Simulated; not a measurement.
# C2H7SSi radical: a spread of methods and bases, part 2 of 2

Gaussian basis; the settings change from run to run. Earlier steps stand in the parts before.

### Step 6. B3LYP5/def2-SVP

File in.yaml:

```yaml
crystal:
  periodic: [false, false, false]
  atoms:
    - {symbol: C, position_ang: [-0.003239, 1.519923, -0.793617]}
    - {symbol: Si, position_ang: [0.199091, -0.330992, -0.578789]}
    - {symbol: C, position_ang: [0.690088, -0.770703, 1.179885]}
    - {symbol: S, position_ang: [-1.709668, -1.173074, -1.092274]}
    - {symbol: H, position_ang: [-0.309760, 1.767377, -1.811568]}
    - {symbol: H, position_ang: [-0.757499, 1.907967, -0.101548]}
    - {symbol: H, position_ang: [0.941729, 2.028739, -0.588759]}
    - {symbol: H, position_ang: [0.768812, -1.851224, 1.312901]}
    - {symbol: H, position_ang: [1.658915, -0.326517, 1.422810]}
    - {symbol: H, position_ang: [-0.056073, -0.390068, 1.884365]}
    - {symbol: H, position_ang: [-1.357096, -2.438527, -0.812808]}
basis:
  gaussian: {orbitals: def2-SVP}
magnetization: {spin_polarized: true, initial_magnetization: 1}
hamiltonian: {xc: {name: B3LYP5}}
output: {forces: true}
```

Command:

```console
> dft run in.yaml --threads 4 --pin off --events-out ev --progress --plain --max-ram 10444MiB
```

Output, shortened:

```text
Functional definition: B3LYP5
  name "B3LYP5"
  cite "Stephens, Devlin, Chabalowski & Frisch, J. Phys. Chem. 98, 11623 (1994) doi:10.1021/j100096a001"
  cite "Becke, Phys. Rev. A 38, 3098 (1988) doi:10.1103/PhysRevA.38.3098"
  cite "Lee, Yang & Parr, Phys. Rev. B 37, 785 (1988) doi:10.1103/PhysRevB.37.785"
  cite "Vosko, Wilk & Nusair, Can. J. Phys. 58, 1200 (1980) doi:10.1139/p80-159"
[...]
985 factors; integrals over basis functions are off by at most 1.2e-3 eV
[...]
mean field -20889.91959245 eV, -767.6903853265 hartree, gradient 3.1e-5 eV, S^2 0.751458; 0 other end points of the search recorded, 0 dependent functions left out
[...]
reference -20889.91982823 eV, -767.6903939910 hartree; 25, 24 occupied and 74, 75 virtual orbitals, 985 factors
Total energy: -20889.91982823 eV, -767.6903939910 hartree
Atom 0 at    -0.003239     1.519923    -0.793617 Å, force     0.016828    -0.031326     0.024193 eV/Å
Atom 1 at     0.199091    -0.330992    -0.578789 Å, force     0.328406    -0.083088    -0.238130 eV/Å
Atom 2 at     0.690088    -0.770703     1.179885 Å, force    -0.009243     0.026601    -0.019777 eV/Å
Atom 3 at    -1.709668    -1.173074    -1.092274 Å, force    -0.456355     0.055478    -0.167254 eV/Å
Atom 4 at    -0.309760     1.767377    -1.811568 Å, force    -0.092982     0.095674    -0.309208 eV/Å
Atom 5 at    -0.757499     1.907967    -0.101548 Å, force    -0.224777     0.146600     0.203554 eV/Å
Atom 6 at     0.941729     2.028739    -0.588759 Å, force     0.279128     0.176706     0.056455 eV/Å
Atom 7 at     0.768812    -1.851224     1.312901 Å, force     0.036842    -0.334673     0.066170 eV/Å
Atom 8 at     1.658915    -0.326517     1.422810 Å, force     0.294104     0.122333     0.094580 eV/Å
Atom 9 at    -0.056073    -0.390068     1.884365 Å, force    -0.210977     0.107863     0.241370 eV/Å
Atom 10 at    -1.357096    -2.438527    -0.812808 Å, force     0.039026    -0.282169     0.048047 eV/Å
Dipole moment:     0.203847     0.019557     0.214588 e Å
```

It took 1.1 s on 4 threads of Intel Xeon 6975P-C, shared host.

Largest force 0.489 eV/Å, dipole 1.42 D, ⟨S²⟩ 0.751.

### Step 7. wB97X/6-31G*

Options: restricted open-shell orbitals, atoms shaken by 0.03 Å, high accuracy.

File in.yaml:

```yaml
crystal:
  periodic: [false, false, false]
  atoms:
    - {symbol: C, position_ang: [-0.051359, 1.490405, -0.807968]}
    - {symbol: Si, position_ang: [0.213521, -0.350919, -0.572613]}
    - {symbol: C, position_ang: [0.727961, -0.815032, 1.222580]}
    - {symbol: S, position_ang: [-1.718755, -1.141416, -1.101576]}
    - {symbol: H, position_ang: [-0.329479, 1.757424, -1.793645]}
    - {symbol: H, position_ang: [-0.775756, 1.932834, -0.100548]}
    - {symbol: H, position_ang: [0.931348, 2.017964, -0.615617]}
    - {symbol: H, position_ang: [0.713794, -1.830497, 1.301856]}
    - {symbol: H, position_ang: [1.692159, -0.351912, 1.415618]}
    - {symbol: H, position_ang: [-0.079348, -0.398706, 1.898304]}
    - {symbol: H, position_ang: [-1.433380, -2.457974, -0.824802]}
basis:
  gaussian: {orbitals: "6-31G*"}
magnetization: {spin_polarized: false, initial_magnetization: 1}
hamiltonian: {xc: {name: wB97X}}
accuracy: high
```

The command is unchanged.

Output, shortened:

```text
Functional definition: wB97X
  name "wB97X"
  cite "Chai & Head-Gordon, J. Chem. Phys. 128, 084106 (2008) doi:10.1063/1.2834918"
  cite "Becke, J. Chem. Phys. 107, 8554 (1997) doi:10.1063/1.475007"
[...]
  # The coefficients of nought are those of the uniform gas.
[...]
      + exact_x_lr(omega)
[...]
      + integral(e_c_pw_opposite_spin*poly(b97_u_opposite, 1, cos1, cos2, cos3, cos4))
1887 factors; integrals over basis functions are off by at most 3.4e-9 eV
391 factors; integrals over basis functions are off by at most 2.4e-9 eV
[...]
mean field -20899.20299820 eV, -768.0315441954 hartree, gradient 9.0e-8 eV, S^2 0.750000; 0 other end points of the search recorded, 0 dependent functions left out
reference -20899.20299596 eV, -768.0315441130 hartree; 25, 24 occupied and 57, 58 virtual orbitals, 1887 factors
Total energy: -20899.20299596 eV, -768.0315441130 hartree
```

It took 9 s on 4 threads of Intel Xeon 6975P-C, shared host; peak memory 0.89 GiB.

### Step 8. B97/ANO-RCC-VTZP

Set apart from the defaults: restricted open-shell orbitals.

File in.yaml:

```yaml
crystal:
  periodic: [false, false, false]
  atoms:
    - {symbol: C, position_ang: [-0.003239, 1.519923, -0.793617]}
    - {symbol: Si, position_ang: [0.199091, -0.330992, -0.578789]}
    - {symbol: C, position_ang: [0.690088, -0.770703, 1.179885]}
    - {symbol: S, position_ang: [-1.709668, -1.173074, -1.092274]}
    - {symbol: H, position_ang: [-0.309760, 1.767377, -1.811568]}
    - {symbol: H, position_ang: [-0.757499, 1.907967, -0.101548]}
    - {symbol: H, position_ang: [0.941729, 2.028739, -0.588759]}
    - {symbol: H, position_ang: [0.768812, -1.851224, 1.312901]}
    - {symbol: H, position_ang: [1.658915, -0.326517, 1.422810]}
    - {symbol: H, position_ang: [-0.056073, -0.390068, 1.884365]}
    - {symbol: H, position_ang: [-1.357096, -2.438527, -0.812808]}
basis:
  gaussian: {orbitals: ANO-RCC-VTZP}
magnetization: {spin_polarized: false, initial_magnetization: 1}
hamiltonian: {xc: {name: B97}}
output: {forces: true}
```

Launched as before.

Output, shortened:

```text
Functional definition: B97
  name "B97"
  cite "Becke, J. Chem. Phys. 107, 8554 (1997) doi:10.1063/1.475007"
[...]
      + integral(e_c_pw_opposite_spin*poly(b97_u_opposite, cos0, cos1, cos2))
1537 factors; their error is unknown
[...]
mean field -20947.17910008 eV, -769.7946334198 hartree, gradient 2.3e-5 eV, S^2 0.750000; 0 other end points of the search recorded, 0 dependent functions left out
[...]
reference -20947.17916290 eV, -769.7946357287 hartree; 25, 24 occupied and 201, 202 virtual orbitals, 1537 factors
Total energy: -20947.17916290 eV, -769.7946357287 hartree
Relativity: scalar
Atom 0 at    -0.003239     1.519923    -0.793617 Å, force    -0.013027     0.171535    -0.027979 eV/Å
Atom 1 at     0.199091    -0.330992    -0.578789 Å, force     0.230465    -0.043787    -0.125974 eV/Å
Atom 2 at     0.690088    -0.770703     1.179885 Å, force     0.057146    -0.051545     0.163330 eV/Å
Atom 3 at    -1.709668    -1.173074    -1.092274 Å, force    -0.274849    -0.068739    -0.094894 eV/Å
Atom 4 at    -0.309760     1.767377    -1.811568 Å, force    -0.001839     0.023387    -0.010305 eV/Å
Atom 5 at    -0.757499     1.907967    -0.101548 Å, force    -0.015534     0.032353     0.012495 eV/Å
Atom 6 at     0.941729     2.028739    -0.588759 Å, force     0.007570     0.023085    -0.000889 eV/Å
Atom 7 at     0.768812    -1.851224     1.312901 Å, force     0.006811    -0.013375     0.018474 eV/Å
Atom 8 at     1.658915    -0.326517     1.422810 Å, force     0.015512     0.001609     0.017963 eV/Å
Atom 9 at    -0.056073    -0.390068     1.884365 Å, force    -0.006800     0.005267     0.035091 eV/Å
Atom 10 at    -1.357096    -2.438527    -0.812808 Å, force    -0.005454    -0.079791     0.012687 eV/Å
Dipole moment:     0.213284     0.066333     0.220277 e Å
```

It took 9 s on 4 threads of Intel Xeon 6975P-C, shared host; peak memory 1 GiB.

Largest force 0.299 eV/Å, dipole 1.51 D.

### Step 9. BHLYP/pcseg-2

in.yaml, as its differences from that of step 8:

```diff
@@ -15,5 +15,4 @@
 basis:
-  gaussian: {orbitals: ANO-RCC-VTZP}
-magnetization: {spin_polarized: false, initial_magnetization: 1}
-hamiltonian: {xc: {name: B97}}
-output: {forces: true}
+  gaussian: {orbitals: pcseg-2}
+magnetization: {spin_polarized: true, initial_magnetization: 1}
+hamiltonian: {xc: {name: BHLYP}}
```

The command is unchanged.

Output:

```text
Functional definition: BHLYP
  name "BHLYP"
  cite "Becke, J. Chem. Phys. 98, 1372 (1993) doi:10.1063/1.464304"
  cite "Becke, Phys. Rev. A 38, 3098 (1988) doi:10.1103/PhysRevA.38.3098"
  cite "Lee, Yang & Parr, Phys. Rev. B 37, 785 (1988) doi:10.1103/PhysRevB.37.785"
  parameter a = 0.5
  exchange = (1 - a)*b88_x + a*exact_x
  correlation = lyp_c
1359 factors; their error is unknown
mean field evaluation 1: about -20893.6977 eV, gradient 4.1e1 eV
mean field evaluation 2: about -20895.5628 eV, gradient 3.4e1 eV
mean field evaluation 4: about -20901.4002 eV, gradient 1.1e0 eV
mean field evaluation 8: about -20901.4095 eV, gradient 3.0e-2 eV
mean field evaluation 16: about -20901.6288 eV, gradient 1.6e-4 eV
mean field -20901.62881123 eV, -768.1206911797 hartree, gradient 2.3e-5 eV, S^2 0.752715; 0 other end points of the search recorded, 0 dependent functions left out
reference -20901.62901499 eV, -768.1206986680 hartree; 25, 24 occupied and 201, 202 virtual orbitals, 1359 factors
Total energy: -20901.62901499 eV, -768.1206986680 hartree
```

Run time: 2.3 s. Hardware: 4 threads of Intel Xeon 6975P-C, shared host; peak memory 0.73 GiB.

⟨S²⟩ 0.753.

### Step 10. B97M-V/6-31G

Options: atoms shaken by 0.03 Å.

File in.yaml:

```yaml
crystal:
  periodic: [false, false, false]
  atoms:
    - {symbol: C, position_ang: [-0.000375, 1.509617, -0.825166]}
    - {symbol: Si, position_ang: [0.276048, -0.354001, -0.631543]}
    - {symbol: C, position_ang: [0.712109, -0.732742, 1.229094]}
    - {symbol: S, position_ang: [-1.757011, -1.184339, -1.104027]}
    - {symbol: H, position_ang: [-0.303710, 1.783464, -1.802264]}
    - {symbol: H, position_ang: [-0.794397, 1.908927, -0.132734]}
    - {symbol: H, position_ang: [1.007311, 1.972148, -0.580885]}
    - {symbol: H, position_ang: [0.758562, -1.841471, 1.270303]}
    - {symbol: H, position_ang: [1.681489, -0.301932, 1.402469]}
    - {symbol: H, position_ang: [-0.019351, -0.431976, 1.896454]}
    - {symbol: H, position_ang: [-1.351346, -2.461737, -0.767121]}
basis:
  gaussian: {orbitals: 6-31G}
magnetization: {spin_polarized: true, initial_magnetization: 1}
hamiltonian: {xc: {name: B97M-V}}
```

The command is unchanged.

Output, shortened:

```text
Functional definition: B97M-V
  name "B97M-V"
  cite "Mardirossian & Head-Gordon, J. Chem. Phys. 142, 074111 (2015) doi:10.1063/1.4907719"
  cite "Becke, J. Chem. Phys. 107, 8554 (1997) doi:10.1063/1.475007"
  cite "Vydrov & Van Voorhis, J. Chem. Phys. 133, 244103 (2010) doi:10.1063/1.3521275"
  # Of w^i u^j: cxij and so on, Table III.
[...]
  gx(w, u) = cx00 + cx01*u + cx02*u^2 + (cx10 + cx11*u)*w
  gss(w, u) = css00 + css02*u^2 + css10*w + (css32*w^3 + css42*w^4)*u^2
  gos(w, u) = cos00 + cos01*u + cos03*u^3 + cos10*w + cos32*w^3*u^2
[...]
      + integral(e_c_pw_mod_opposite_spin*gos(b97_w_opposite, b97_u_opposite)) + vv10(b, c)
758 factors; integrals over basis functions are off by at most 3.0e-4 eV
[...]
mean field -20893.49279409 eV, -767.8216980649 hartree, gradient 6.3e-5 eV, S^2 0.751706; 0 other end points of the search recorded, 0 dependent functions left out
reference -20893.49284072 eV, -767.8216997785 hartree; 25, 24 occupied and 33, 34 virtual orbitals, 758 factors
Total energy: -20893.49284072 eV, -767.8216997785 hartree
```

It took 1.5 s on 4 threads of Intel Xeon 6975P-C, shared host.

⟨S²⟩ 0.752.

### Step 11. The runs in one table

```
            level  charge  multiplicity  geometry  functions  energy (eV)   time
       B97/6-31G*       1             1   relaxed         82   -20889.923  0.9 s
revPBE/cc-pVTZ-DK       0             2    shaken        226   -20886.430    5 s
    HSE06/cc-pVTZ       0             2   relaxed        226   -20892.961   13 s
    PBE/def2-TZVP       0             2   relaxed        178   -20890.956  1.4 s
  B3LYP5/def2-SVP       0             2   relaxed         99   -20889.920  1.1 s
     wB97X/6-31G*       0             2    shaken         82   -20899.203    9 s
 B97/ANO-RCC-VTZP       0             2   relaxed        226   -20947.179    9 s
    BHLYP/pcseg-2       0             2   relaxed        226   -20901.629  2.3 s
     B97M-V/6-31G       0             2    shaken         58   -20893.493  1.5 s
```

### Step 12. Outcome

The summary covers parts 1 to 2.

```
                                         quantity                value
                                             runs                    9
                                         quickest    B97/6-31G*, 0.9 s
                                          slowest  HSE06/cc-pVTZ, 13 s
spread of total energies, same state and geometry              57.3 eV
                  dipole, same state and geometry       1.42 to 1.54 D
```

HSE06/cc-pVTZ took 14 times as long as B97/6-31G*. The jobs differ in tasks and options as well as level. The totals spread over 57 eV; they can't be compared across methods or bases. Some of these runs are scalar-relativistic and others not, which shifts the totals of all-electron atoms past neon by several eV an atom and more; core potentials, where a basis has them, take the core out of the total altogether. At the PBE0-D4/def2-TZVP geometry and in the same state, the sound runs without point charges leave forces up to 0.49 eV/Å (B3LYP5/def2-SVP). At that geometry and state the dipole changes by 8 % between the lowest and highest value.
